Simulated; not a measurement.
# SrLa2Al2O7 (I4/mmm): melt, quench and glass, part 2 of 4

Aim: pack the atoms of SrLa2Al2O7 (I4/mmm) at random at 1.15 times the crystal's volume, melt them at 3300 K, quench, and relax to a glass.

DFT PBE, scalar-relativistic, plane waves, PAW.

## (7) Snapshots as a file

Extended XYZ, with forces in eV/Å:

```xyz
24
Lattice="6.978 0.000 0.000 0.000 6.978 0.000 0.000 0.000 6.978" Properties=species:S:1:pos:R:3:forces:R:3 pbc="T T T" time_fs=120.0 T=4016 dE=5.3078
Al    6.329    6.836    4.906   -2.500   -8.607   -3.250
Al    2.516    4.822    3.165   -1.105    1.217    0.594
Al    3.922    0.284    3.745   -2.547    3.377   -3.179
Al    0.383    5.190    1.965   -3.714   -0.634    4.247
La    1.843    4.732    6.196   -0.415   -1.708   -1.105
La    5.802    3.674    4.906    0.460    0.974   -1.109
La    7.015    1.983    2.728    1.930    3.114   -2.910
La    3.969    1.924    6.705   -1.927   -1.905    0.612
O     3.822    3.809    5.745    2.027    4.059    1.937
O     1.825    5.775    1.368    1.920    0.272   -0.896
O     0.884    4.754    3.911   -0.967    0.295   -1.307
O     2.247    3.445    2.192    0.551   -1.332   -1.255
O     6.680    1.318    4.649    1.449    4.666    2.780
O     6.742    6.932    2.198   -0.489   -1.839   -0.641
O     2.347    6.732    4.401    0.830   -1.334   -0.234
O     6.706    5.853    6.229   -1.461   -0.963    0.805
O     1.995    2.659    5.557   -1.623   -1.947    1.961
O    -0.446    2.952    7.156   -0.891   -0.615   -0.017
O     5.634    4.071    2.553    1.364    0.602   -1.340
O     4.010    0.166    1.645   -0.366    1.743    1.306
O     4.209    2.019    4.182    1.358   -2.490   -0.064
O     4.877    6.035    4.360    1.869   -0.543    1.097
Sr    4.564    5.181    0.794    0.914   -0.236    0.611
Sr    0.597    0.688    0.006    3.331    3.836    1.354
24
Lattice="6.978 0.000 0.000 0.000 6.978 0.000 0.000 0.000 6.978" Properties=species:S:1:pos:R:3:forces:R:3 pbc="T T T" time_fs=240.0 T=2705 dE=4.0050
Al    6.770    6.409    4.356   -1.730   -1.446    6.135
Al    2.146    4.906    3.260   -2.483   -2.589   -2.075
Al    3.624    0.416    3.614    2.076    1.183   -4.113
Al   -0.433    5.293    2.521   -1.451   -4.496   -1.786
La    1.541    4.702    6.677    0.364   -4.040   -0.842
La    5.476    3.384    4.655    2.895   -1.111   -2.485
La    7.507    1.992    2.645   -0.336    0.172    0.234
La    4.078    1.672    7.018    1.843    2.737    1.309
O     4.104    4.042    5.958   -3.942    2.223    2.841
O     0.906    5.786    1.613    0.088    1.856    0.959
O     0.543    4.752    4.066    0.538    0.286   -1.290
O     2.133    3.612    2.266    1.633   -1.786   -2.000
O     7.175    0.960    4.750    0.027    1.878   -2.493
O     5.331    8.020    2.047    1.795   -1.886   -0.117
O     2.474    6.241    4.001    1.240    3.441    4.144
O     6.773    5.828    6.135   -1.702    1.365   -0.147
O     1.957    2.591    5.785    0.797    1.908    1.138
O    -0.799    2.752    6.554    1.021   -1.762    1.794
O     6.047    3.691    2.022   -0.294    1.575   -0.179
O     2.880    0.715    1.879   -0.898    0.066   -0.322
O     4.160    1.708    4.557   -1.443   -3.002    0.810
O     5.125    5.489    3.834    1.225    4.615   -2.022
Sr    4.717    5.572    0.385    1.252   -0.659    0.632
Sr    1.118    0.953   -0.135   -2.516   -0.529   -0.126
24
Lattice="6.978 0.000 0.000 0.000 6.978 0.000 0.000 0.000 6.978" Properties=species:S:1:pos:R:3:forces:R:3 pbc="T T T" time_fs=360.0 T=4386 dE=-0.3864
Al    7.082    6.227    4.544    1.579    2.709    2.656
Al    2.507    4.725    3.687   -3.788   -1.818    0.939
Al    4.404    0.505    3.370    1.075    0.364    0.902
Al   -0.361    5.095    2.366    2.389    3.477    2.592
La    1.719    4.599    6.919   -3.107   -1.311   -1.573
La    4.969    3.533    4.439    1.124   -1.511    0.017
La    7.642    2.109    2.490    0.303   -1.699    2.593
La    4.562    2.029    7.169    1.724    1.066    1.104
O     4.041    4.424    6.184   -0.667   -2.187   -1.243
O     0.936    5.987    1.670    0.771    0.158    0.728
O     0.307    4.111    3.679    0.888    1.362   -0.030
O     3.221    4.143    2.219   -0.076    0.962   -0.140
O     6.809    1.065    4.280    1.933    0.384   -1.225
O     5.648    7.817    2.015   -1.258    0.579   -0.693
O     1.891    6.045    4.738    1.095   -0.738   -0.802
O     6.851    6.196    6.305    0.180   -1.197    0.081
O     2.571    3.116    4.755    0.214    1.461   -1.044
O    -0.113    2.726    6.268   -0.102    0.276    1.755
O     5.907    4.028    1.460   -2.434   -3.500   -2.144
O     2.981    1.093    1.924    0.900   -0.639    0.300
O     4.151    0.852    5.235   -0.267    0.755   -0.708
O     5.535    6.002    3.966   -3.865   -2.574   -4.091
Sr    4.572    5.787    0.540    2.122    3.025    1.917
Sr    1.411    0.907   -0.350   -0.732    0.595   -1.890
24
Lattice="6.978 0.000 0.000 0.000 6.978 0.000 0.000 0.000 6.978" Properties=species:S:1:pos:R:3:forces:R:3 pbc="T T T" time_fs=480.0 T=3439 dE=2.0953
Al    7.021    6.774    5.257   -0.512    1.970   -3.485
Al    1.618    5.067    3.478    4.743    1.878   -2.970
Al    4.178    0.182    3.638   -1.018    0.828    3.821
Al   -0.776    5.509    2.976    3.927    0.241   -0.920
La    1.869    4.642    6.516   -3.150   -0.228    2.002
La    4.576    3.458    4.435    3.522   -4.237   -1.590
La    8.284    1.961    2.665   -4.894    1.969    1.540
La    4.680    2.372    7.653    1.810   -0.552    1.061
O     3.949    4.211    6.299    0.987   -0.186    1.457
O     0.943    5.820    1.950    0.466   -1.256    1.439
O     0.459    5.161    4.637   -5.009   -1.878   -2.090
O     2.757    3.783    1.652   -0.171   -1.060   -1.979
O     7.081    1.615    4.843    0.307   -2.069    0.011
O     6.128    7.309    2.629   -3.454   -0.207    0.855
O     2.296    6.496    4.787   -1.531   -1.130   -1.214
O     6.301    5.912    6.458    0.976    1.125    1.935
O     2.573    3.680    4.023   -3.556   -0.254    1.210
O    -0.107    2.487    7.371    0.196    0.184    0.812
O     5.820    3.925    2.302   -0.286    0.427    0.186
O     3.027    0.965    2.541    4.806   -2.256   -1.245
O     3.788    0.892    5.686    2.921    2.736    0.244
O     4.770    5.543    3.936   -1.183    2.836   -0.194
Sr    4.705    5.740    0.842   -1.228    0.877   -0.347
Sr    1.631    1.281   -0.347    1.332    0.243   -0.540
```

## (8) The quench, with velocities drawn anew

input.yaml reads:

```yaml
crystal:
  lattice:
    - [6.9783349661, 0.0, 0.0]
    - [0.0, 6.9783349661, 0.0]
    - [0.0, 0.0, 6.9783349661]
  atoms:
    - { symbol: Al, position: [0.0061268105, 0.9707792289, 0.7533731301] }
    - { symbol: Al, position: [0.2318895854, 0.726098503, 0.4984702049] }
    - { symbol: Al, position: [0.5987492858, 0.0260455376, 0.5213679409] }
    - { symbol: Al, position: [0.8887713004, 0.7894257645, 0.4265124126] }
    - { symbol: La, position: [0.2677797287, 0.6652047744, 0.9337318439] }
    - { symbol: La, position: [0.6557020935, 0.4954639858, 0.6355322127] }
    - { symbol: La, position: [0.1870447482, 0.2810761916, 0.3819594214] }
    - { symbol: La, position: [0.6706446634, 0.3399377584, 0.09668415] }
    - { symbol: O, position: [0.5659654562, 0.6033756728, 0.9026011143] }
    - { symbol: O, position: [0.1351319439, 0.834027015, 0.2795069371] }
    - { symbol: O, position: [0.0657477379, 0.7395220831, 0.6644293916] }
    - { symbol: O, position: [0.3951335697, 0.5421556116, 0.2366683896] }
    - { symbol: O, position: [0.0147268125, 0.2314665541, 0.6940719474] }
    - { symbol: O, position: [0.8780846477, 0.0473400734, 0.3767384641] }
    - { symbol: O, position: [0.3290572631, 0.9308169956, 0.6860512371] }
    - { symbol: O, position: [0.902921943, 0.8472464517, 0.9254998383] }
    - { symbol: O, position: [0.3686436602, 0.5272798947, 0.5764962067] }
    - { symbol: O, position: [0.9846710932, 0.3563607806, 0.0562338874] }
    - { symbol: O, position: [0.8340370641, 0.5624768834, 0.3298745326] }
    - { symbol: O, position: [0.4338078955, 0.138213598, 0.364158871] }
    - { symbol: O, position: [0.5427820748, 0.1278807029, 0.8148423083] }
    - { symbol: O, position: [0.6835481232, 0.7942525905, 0.5640385341] }
    - { symbol: Sr, position: [0.6741708867, 0.8225636635, 0.1206943481] }
    - { symbol: Sr, position: [0.2337508384, 0.1835629509, 0.9503441066] }
basis:
  ecutwfc: 420
kpoints:
  mp_grid: { grid: [1, 1, 1] }
hamiltonian:
  xc: pbe
scf:
  occupations: { method: gaussian, width: 0.1 }
  convergence: { dr2_threshold: 1.0e-06 }
output:
  forces: true
  stress: true
  eigenvalues: true
md:
  timestep: 2.0
  n_steps: 240
  ensemble: nvt_langevin
  friction: 0.04
  temperature: 3300
  initial_velocities: maxwell_boltzmann
  seed: 663607
  temperature_schedule: [{ n_steps: 240, end_temperature: 300 }]
```

The run is started by

```
dft run input.yaml --threads 8 --pin off --max-ram 14336MiB --backend cpu --events-out ev --progress --plain --runs-dir out
```

Standard output (excerpt; [...] marks lines left out):

```text
Warning: md: disabling space-group detection — thermal motion breaks the input geometry's symmetry, so no spatial operation reduces the k-mesh or symmetrises the density; time reversal is kept, so that k and −k are solved as one point where they differ and the mesh holds both, and exact [...]
Warning: scf.convergence.dr2_threshold = 1e-6 eV is looser than this run's default, which is 1e-7 eV or tighter. The error in the forces grows as the threshold's square root, so leave the key out unless less accurate forces are enough
Warning: output.stress: scf.convergence.dr2_threshold = 1e-6 eV is looser than the 2.4e-9 eV advised for a printed stress (1e-10 eV for each atom of the cell: 24). What an SCF threshold leaves in a stress goes as its square root, and in the free energy as the threshold itself, and one [...]
Warning: RAYON_NUM_THREADS=8 ignored (pool sized by the plan → 8); use --threads N
[...]
md step     9: t =    18.00 fs  T =  3800.5 K (target 3193.8 K)  F+E_penalty+E_count = -42207.09692795 eV  E_kin = 11.790086 eV  P_inst = 12.2977 GPa  (7 SCF iters)
[...]
md step    18: t =    36.00 fs  T =  2201.5 K (target 3081.2 K)  F+E_penalty+E_count = -42204.36759325 eV  E_kin = 6.829447 eV  P_inst = 6.5862 GPa  (7 SCF iters)
[...]
md step    27: t =    54.00 fs  T =  2887.5 K (target 2968.8 K)  F+E_penalty+E_count = -42206.19649849 eV  E_kin = 8.957765 eV  P_inst = 8.5793 GPa  (7 SCF iters)
[...]
md step    36: t =    72.00 fs  T =  3088.9 K (target 2856.2 K)  F+E_penalty+E_count = -42208.60683870 eV  E_kin = 9.582401 eV  P_inst = 10.9192 GPa  (7 SCF iters)
md step    37: t =    74.00 fs  T =  2954.0 K (target 2843.8 K)  F+E_penalty+E_count = -42208.81849260 eV  E_kin = 9.164007 eV  P_inst = 11.3331 GPa  (7 SCF iters)
md step    38: t =    76.00 fs  T =  3403.8 K (target 2831.2 K)  F+E_penalty+E_count = -42208.90293564 eV  E_kin = 10.559526 eV  P_inst = 12.2611 GPa  (7 SCF iters)
```

## (9) More of the same log: quench, thermostat set-point from 3300 to 300 K

The log, continued (excerpt; [...] marks lines left out):

```text
md step    39: t =    78.00 fs  T =  3188.5 K (target 2818.8 K)  F+E_penalty+E_count = -42208.76858318 eV  E_kin = 9.891615 eV  P_inst = 12.4879 GPa  (6 SCF iters)
[...]
md step    68: t =   136.00 fs  T =  3982.8 K (target 2456.2 K)  F+E_penalty+E_count = -42209.10621270 eV  E_kin = 12.355516 eV  P_inst = 14.1885 GPa  (7 SCF iters)
[...]
md step   126: t =   252.00 fs  T =  1733.2 K (target 1731.2 K)  F+E_penalty+E_count = -42210.18270257 eV  E_kin = 5.376922 eV  P_inst = 11.6676 GPa  (7 SCF iters)
[...]
md step   155: t =   310.00 fs  T =  1665.0 K (target 1368.7 K)  F+E_penalty+E_count = -42211.03338906 eV  E_kin = 5.165370 eV  P_inst = 6.7131 GPa  (6 SCF iters)
md step   156: t =   312.00 fs  T =  1636.4 K (target 1356.2 K)  F+E_penalty+E_count = -42211.22463002 eV  E_kin = 5.076617 eV  P_inst = 6.4250 GPa  (6 SCF iters)
```

## (10) The log goes on: quench, thermostat set-point from 3300 to 300 K

The log, continued (excerpt; [...] marks lines left out):

```text
md step   157: t =   314.00 fs  T =  1590.5 K (target 1343.8 K)  F+E_penalty+E_count = -42211.44872590 eV  E_kin = 4.934011 eV  P_inst = 6.0958 GPa  (6 SCF iters)
[...]
md step   178: t =   356.00 fs  T =  1630.8 K (target 1081.2 K)  F+E_penalty+E_count = -42211.52336025 eV  E_kin = 5.059168 eV  P_inst = 4.8583 GPa  (6 SCF iters)
[...]
  atom   7  La     1.42571089    -1.88474149    -0.44584958
  atom   8  La    -0.78850739    -1.33494691    -0.13959803
[...]
--- Stress (GPa, compression-positive) ---
        4.140705       4.095521       2.313709
        4.095530       2.955211       3.302468
        2.313694       3.302472       4.361526
  P = ⅓ Tr σ = 3.8191 GPa (38.191 kbar)
--- Band table (eV) ---
[...]
--- MD trajectory: 240 steps, t = 0.0 → 480.0 fs ---
  final state: T = 545.4 K   F+E_penalty+E_count = -42214.31097459 eV   E_kin = 1.691847 eV
```

Wall time 3.3 min (8 threads of AMD EPYC 7B13 (Zen 3), shared host); peak memory 0.58 GiB.

## (11) What the atoms did

The trajectory, every 10 steps (energies from step 0); msd is the mean square displacement from the start, the centre of mass held:

```csv
time (fs),T (K),potential energy change (meV/atom),pressure (GPa),msd O (Å²),msd Al (Å²),msd Sr (Å²),msd La (Å²)
0.0,3162,0.0,14.2,0.000,0.000,0.000,0.000
20.0,3593,-198.6,10.6,0.138,0.126,0.013,0.006
40.0,2804,-76.2,6.9,0.319,0.350,0.021,0.019
60.0,3266,-205.4,8.4,0.373,0.384,0.045,0.065
80.0,3059,-231.3,12.6,0.411,0.292,0.046,0.094
100.0,2507,-219.9,11.4,0.408,0.335,0.105,0.122
120.0,2673,-276.1,12.9,0.414,0.203,0.193,0.138
140.0,3264,-234.1,13.9,0.527,0.279,0.218,0.158
160.0,2994,-290.4,11.0,0.629,0.493,0.210,0.144
180.0,2019,-224.0,15.5,0.715,0.518,0.162,0.145
200.0,1628,-179.6,10.3,0.745,0.462,0.162,0.145
220.0,2322,-245.3,10.3,0.753,0.446,0.188,0.125
240.0,2279,-307.1,12.4,0.902,0.418,0.176,0.106
260.0,1710,-300.5,12.3,0.809,0.331,0.154,0.098
280.0,1450,-327.4,8.2,0.619,0.320,0.122,0.099
300.0,1153,-301.6,6.9,0.586,0.337,0.094,0.100
320.0,1418,-370.6,5.2,0.524,0.309,0.094,0.100
340.0,1238,-362.3,6.0,0.512,0.366,0.114,0.114
360.0,1953,-357.5,5.6,0.568,0.423,0.149,0.119
380.0,1355,-346.4,7.8,0.692,0.551,0.211,0.128
400.0,1278,-406.0,6.3,0.811,0.628,0.270,0.133
420.0,1066,-401.8,3.6,0.957,0.634,0.290,0.124
440.0,851,-419.0,3.3,0.975,0.635,0.264,0.122
460.0,786,-439.9,5.3,0.991,0.647,0.280,0.132
480.0,545,-472.6,4.4,0.974,0.602,0.270,0.139
```

time (fs), T (K) and a bar:
```
      0.0       3162 ##########################
     20.0       3593 ##############################
     42.0       3102 #########################
     62.0       3009 ########################
     84.0       2591 ####################
    104.0       3224 ##########################
    126.0       2655 #####################
    146.0       2491 ###################
    166.0       2676 #####################
    188.0       2396 ##################
    208.0       2516 ###################
    230.0       2110 ###############
    250.0       1440 #########
    272.0       1497 #########
    292.0       1610 ##########
    314.0       1590 ##########
    334.0       1008 #####
    354.0       1705 ###########
    376.0       1462 #########
    396.0       1445 #########
    418.0        985 ####
    438.0        874 ###
    460.0        786 ##
    480.0        545
```

Pair distribution over the second half of the run:

```csv
r (Å),g O–O,g Al–O,g La–O
0.68,0.00,0.00,0.00
0.84,0.00,0.00,0.00
1.00,0.00,0.00,0.00
1.16,0.00,0.00,0.00
1.32,0.00,0.00,0.00
1.48,0.00,0.03,0.00
1.64,0.00,3.04,0.00
1.80,0.00,7.90,0.00
1.96,0.00,3.36,0.04
2.12,0.01,0.74,0.91
2.28,0.14,0.71,2.84
2.44,0.92,0.33,3.24
2.60,1.87,0.25,1.81
2.76,2.40,0.40,1.54
2.92,2.14,0.50,1.39
3.08,1.67,0.41,0.98
3.24,1.28,0.46,0.86
3.40,0.94,0.70,0.71
```

First peaks of g(r) (not always the tallest), and, where a minimum follows, the mean number of second-named atoms round a first-named one up to the next minimum:

```csv
pair,peak (Å),height,minimum (Å),neighbours
O–O,2.76,2.4,-,-
Al–O,1.80,7.9,2.60,4.7
La–O,2.36,3.6,-,-
```

## (12) Positions and forces

Positions (Å) and forces (eV/Å):

```xyz
24
Lattice="6.978 0.000 0.000 0.000 6.978 0.000 0.000 0.000 6.978" Properties=species:S:1:pos:R:3:forces:R:3 pbc="T T T" time_fs=120.0 T=2673 dE=-6.6265
Al   -0.616    6.727    4.997   -2.932   -0.331    0.493
Al    2.063    5.014    3.518   -1.570   -0.227   -2.209
Al    4.125    0.264    3.748   -2.894    0.617    1.938
Al    6.390    5.593    2.830    4.131   -1.138   -0.854
La    1.488    4.884    6.893    0.343   -2.598    0.858
La    4.850    3.458    4.537   -0.528   -0.555   -1.424
La    1.269    2.236    2.716    0.329   -1.053    0.421
La    4.754    2.216    0.452    0.213   -1.318    0.848
O     3.897    3.984    6.405   -0.912    0.611    1.572
O     1.067    5.677    2.188   -1.580    0.915   -2.417
O    -0.026    5.045    4.331    1.330    0.414    3.533
O     2.538    3.813    2.042    1.025    0.898   -2.053
O    -0.476    1.710    4.901    0.448   -1.017    0.151
O     5.836    0.130    3.207   -0.183    1.788   -1.622
O     2.446    6.550    4.092   -0.106    1.520    0.361
O     6.684    6.469    6.824    1.630    0.730   -1.379
O     2.190    3.505    4.309   -0.129   -0.664    2.667
O     7.233    2.939    0.475    0.053    0.781    0.578
O     5.443    4.288    2.435   -1.256   -1.643   -1.337
O     3.741    1.219    2.157   -0.713   -0.891    1.183
O     3.627    1.407    5.628    0.980    0.734   -0.271
O     4.613    6.116    5.059    2.093   -0.948    0.272
Sr    4.839    5.556    0.654   -2.512    1.744   -1.131
Sr    1.243    1.232    6.302    2.741    1.631   -0.179
24
Lattice="6.978 0.000 0.000 0.000 6.978 0.000 0.000 0.000 6.978" Properties=species:S:1:pos:R:3:forces:R:3 pbc="T T T" time_fs=240.0 T=2279 dE=-7.3708
Al   -0.825    6.591    5.299    1.160   -0.217    0.508
Al    2.205    4.997    3.192   -1.709    1.740    1.403
Al    4.021    0.237    3.922    3.084   -0.635   -0.059
Al    6.597    5.158    3.109    0.025    0.244    0.866
La    2.026    4.628    6.751   -1.745   -1.151    1.465
La    4.621    3.217    4.599    1.492    1.465   -2.141
La    1.540    1.937    2.937   -0.372    0.894   -0.291
La    5.267    1.867    0.817    1.473    3.377    0.254
O     4.002    3.387    6.768    0.641    1.090    1.320
O     0.839    5.146    1.943    2.357    1.090    0.909
O     0.318    5.244    4.915   -0.851   -0.201   -1.680
O     3.173    4.053    2.282    0.844   -1.165   -1.014
O    -0.043    1.038    4.498   -0.279    0.650    0.393
O     5.295   -0.705    3.082    0.608    1.656    0.603
O     2.534    6.686    3.566   -4.058   -1.682   -0.788
O     6.757    6.833    7.148   -1.797   -0.389   -1.675
O     2.419    3.612    4.900   -2.123   -0.017   -3.045
O     7.609    2.628    0.778    0.848   -0.451    0.062
O     5.810    3.798    2.575   -0.605   -3.055    0.118
O     3.947    1.446    2.358   -1.478   -1.101    1.834
O     3.842    1.289    5.279   -0.132    0.373    0.680
O     4.477    5.954    5.444    0.380   -0.649    0.190
Sr    4.722    5.885    0.821   -0.064   -2.996    1.431
Sr    1.471    1.047    6.407    2.299    1.128   -1.344
24
Lattice="6.978 0.000 0.000 0.000 6.978 0.000 0.000 0.000 6.978" Properties=species:S:1:pos:R:3:forces:R:3 pbc="T T T" time_fs=360.0 T=1953 dE=-8.5788
Al   -0.804    6.564    5.220   -0.852    4.425    1.433
Al    2.283    4.798    3.300    0.486   -1.278   -0.248
Al    4.065    0.313    3.521   -1.809   -1.287    2.473
Al    6.789    5.551    2.975    2.140   -1.651    0.130
La    1.957    4.730    6.531   -0.350   -2.280   -0.079
La    4.935    3.257    4.316   -0.975    0.077    1.690
La    1.165    1.863    2.669    1.485    0.509    1.150
La    5.308    2.020    0.739   -0.512    1.431   -1.195
O     4.158    3.771    6.745   -0.402   -0.169   -0.793
O     1.235    5.266    1.868   -0.863    0.464   -0.008
O     0.397    5.466    4.765    0.442   -1.289   -0.729
O     3.381    3.837    2.350    0.166    0.347    0.409
O    -0.263    1.726    5.055   -0.189   -1.323   -2.099
O     5.950    0.092    2.800   -0.612    0.694    0.038
O     2.350    6.438    3.804    2.026    1.721    0.518
O     6.160    7.044    6.884    0.536   -1.311    0.622
O     2.215    3.294    4.630   -1.027    2.282   -0.694
O     7.605    2.551    0.498    0.676    0.904    2.027
O     6.133    3.962    2.530    0.193    0.327   -0.500
O     3.410    0.999    1.953    0.749   -0.470   -0.170
O     3.845    1.376    4.987    1.111   -1.095   -0.896
O     4.790    5.712    4.725   -1.412    0.261   -1.410
Sr    4.795    5.602    1.085   -1.079   -1.245   -0.401
Sr    1.826    1.222    6.149    0.069   -0.044   -1.268
24
Lattice="6.978 0.000 0.000 0.000 6.978 0.000 0.000 0.000 6.978" Properties=species:S:1:pos:R:3:forces:R:3 pbc="T T T" time_fs=480.0 T=545 dE=-11.3413
Al   -1.025    6.878    5.216    0.537    1.019   -0.288
Al    2.339    4.876    3.196    0.720    1.967    0.659
Al    4.022    0.163    3.286   -2.667   -0.710    0.667
Al    6.850    5.339    3.046   -0.074    1.396    0.196
La    1.706    4.787    6.536    0.103   -1.341    0.360
La    4.827    3.347    4.460   -0.691   -0.020    0.546
La    1.250    2.173    2.857    1.426   -1.885   -0.446
La    5.255    2.183    0.932   -0.789   -1.335   -0.140
O     3.871    3.660    6.690    0.078   -1.020   -0.604
O     1.211    5.246    1.893   -1.099   -0.603   -0.705
O     0.184    5.629    4.789   -0.858   -0.913    0.259
O     3.619    4.006    2.448    0.235    0.137    0.224
O    -0.360    1.607    4.791   -0.697   -0.443   -0.462
O     5.703   -0.228    2.754    0.647   -0.727    0.224
O     2.183    6.625    3.637    1.290   -0.826    0.324
O     6.322    7.003    6.945    0.702    1.102   -0.169
O     1.848    3.633    4.480    0.238    0.664   -0.369
O     7.840    2.789    0.600   -0.233   -0.192   -0.784
O     6.238    3.697    2.579    0.085    0.565    0.568
O     3.498    0.795    1.598    0.781   -0.077   -0.960
O     3.577    1.541    4.223    0.659    1.879    0.964
O     4.418    6.023    4.988   -0.041   -0.083   -0.164
Sr    5.069    5.347    0.802   -1.009    0.748    0.139
Sr    1.699    1.132    6.062    0.657    0.699   -0.041
```

(Part 2 of 4 ends here.)
